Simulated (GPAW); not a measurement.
Runs of GPAW 26.7.0 on HfB. The structure is cubic, space group Fm-3m (No. 225). Conventional cell: a = 4.620 Å, b = 4.620 Å, c = 4.620 Å, α = 90.00°, β = 90.00°, γ = 90.00°. Hf (site symmetry m-3m) is surrounded by 6 B at 2.31 Å. B (site symmetry m-3m) is surrounded by 6 Hf at 2.31 Å. 

| level | potentials or basis | eigensolver | gap on the mesh (eV) | pressure (GPa) | relaxed volume (Å³/atom) |
| --- | --- | --- | --- | --- | --- |
| PBEsol | PAW data sets generated in the run's folder for this functional, pw | - | none | 0.1 | (a) |
| BLYP+D3(BJ) | PAW data sets generated in the run's folder for this functional, pw | davidson | none | 0.1 | 13.79 |
| BLYP+D4 | PAW data sets generated in the run's folder for this functional, pw | davidson | none | 0.1 | (b) |
| revPBE | the program's PAW data sets (release 1.2.1) made for this functional, pw | - | none | 0.2 | 14.40 |
| RPBE | the program's PAW data sets (release 1.2.1) made for this functional, pw | - | none | 0.2 | 14.48 |
| LDA | the program's PAW data sets (release 1.2.1) made for this functional, pw | - | none | 0.0 | 13.45 |

Alike in all rows: task relaxation of cell and atoms; no spin polarisation; cell relaxed; k mesh 10 × 10 × 10; cutoff (eV) 800; smearing fermi-dirac 0.05 eV.

Task: Estimate the missing entries.

Result: (a) 13.80; (b) 14.03.

Caveats: the real-space grid changes only in steps as the cell moves; pairwise dispersion overbinds metals, which lowers pressure and volume (some runs); the volume moved by over 15 % at a fixed basis, so the end points are rough (some runs).

A k mesh can miss the band edges, and the runs leave out spin-orbit coupling on Hf.

A gap of «none» marks a metal or a gap under the smearing width.

Runs at the PBE level aren't shown here.

Wall-clock times with 2 atoms in the input: BLYP+D3(BJ) cell relaxation, 72 s; LDA cell relaxation, 73 s; revPBE cell relaxation, 77 s; PBEsol cell relaxation, 78 s; RPBE cell relaxation, 79 s; BLYP+D4 cell relaxation, 2.4 min. They ran on one thread of Arm Neoverse V2. The times give a sense of scale, and aren't a controlled comparison. The hosts were shared, so the times are rough.
